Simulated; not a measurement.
**Excited configurations of Po³⁷⁺**

The task here is to estimate one member of a computed series from the others.

The numbers are computed with a radial shooting solver on a logarithmic mesh, Libxc functionals (Dirac Kohn-Sham, PBE, spin-unpolarised, spherical densities, finite nucleus; open shells are shared between the two j in proportion to 2j + 1), except any that are marked as measured or tabulated.

**The atom as given**

* element: polonium (Z = 84)
* charge: +37
* electrons: 47
* configuration: [Kr] 4d10 4f1
* nuclear rms radius: 5.5628 fm

The outer shells:

Po³⁷⁺
```
[Kr] core
4d [↑↓][↑↓][↑↓][↑↓][↑↓]
4f [↑ ][  ][  ][  ][  ][  ][  ]
```

Set-up of the first run:

Input:

```text
Z 84
configuration [Kr] 4d10 4f1
relativity Dirac
functional pbe,pbe
spin unpolarised
j_filling average
nucleus finite rms 5.5628 fm
c 137.035999084
```

Started as:

```
$ python run_ks.py task.json out
```

This one command runs every case of the session in turn.

Steps of the session up to this table: Ground configuration: [Kr] 4d10 4f1.

One of the session's tables, all rows but one given; the rest of the session is left out.

It belongs to the step «Ground configuration: [Kr] 4d10 4f1». From the orbitals of this run (lengths in bohr):

```
level     <r>  outermost maximum (interpolated)  90 % within  nodes
3d5/2  0.1559                             0.129        0.241      0
4s1/2       ?                                 ?            ?      ?
4p1/2  0.3462                             0.335        0.498      2
4p3/2  0.3729                             0.362        0.534      2
4d3/2  0.3639                             0.347        0.532      1
4d5/2  0.3714                             0.355        0.542      1
4f5/2  0.3443                             0.294        0.516      0
4f7/2  0.3475                             0.297        0.520      0
```

Estimate the missing values for 4s1/2.

The run gave: <r>: 0.3491; outermost maximum (interpolated): 0.339; 90 % within: 0.496; nodes: 3. In the column «<r>» it lies between 4f7/2 (0.3475) and 4d3/2 (0.3639).

To keep in mind: Spin polarisation and multiplet splitting are left out, so open shells lie too high by an amount that depends on their filling.

Timing: 13 timed runs behind this needed 0.13 to 0.16 s of wall time each (median 0.16 s), on one thread of Arm Neoverse N1. The hosts were shared with other jobs.
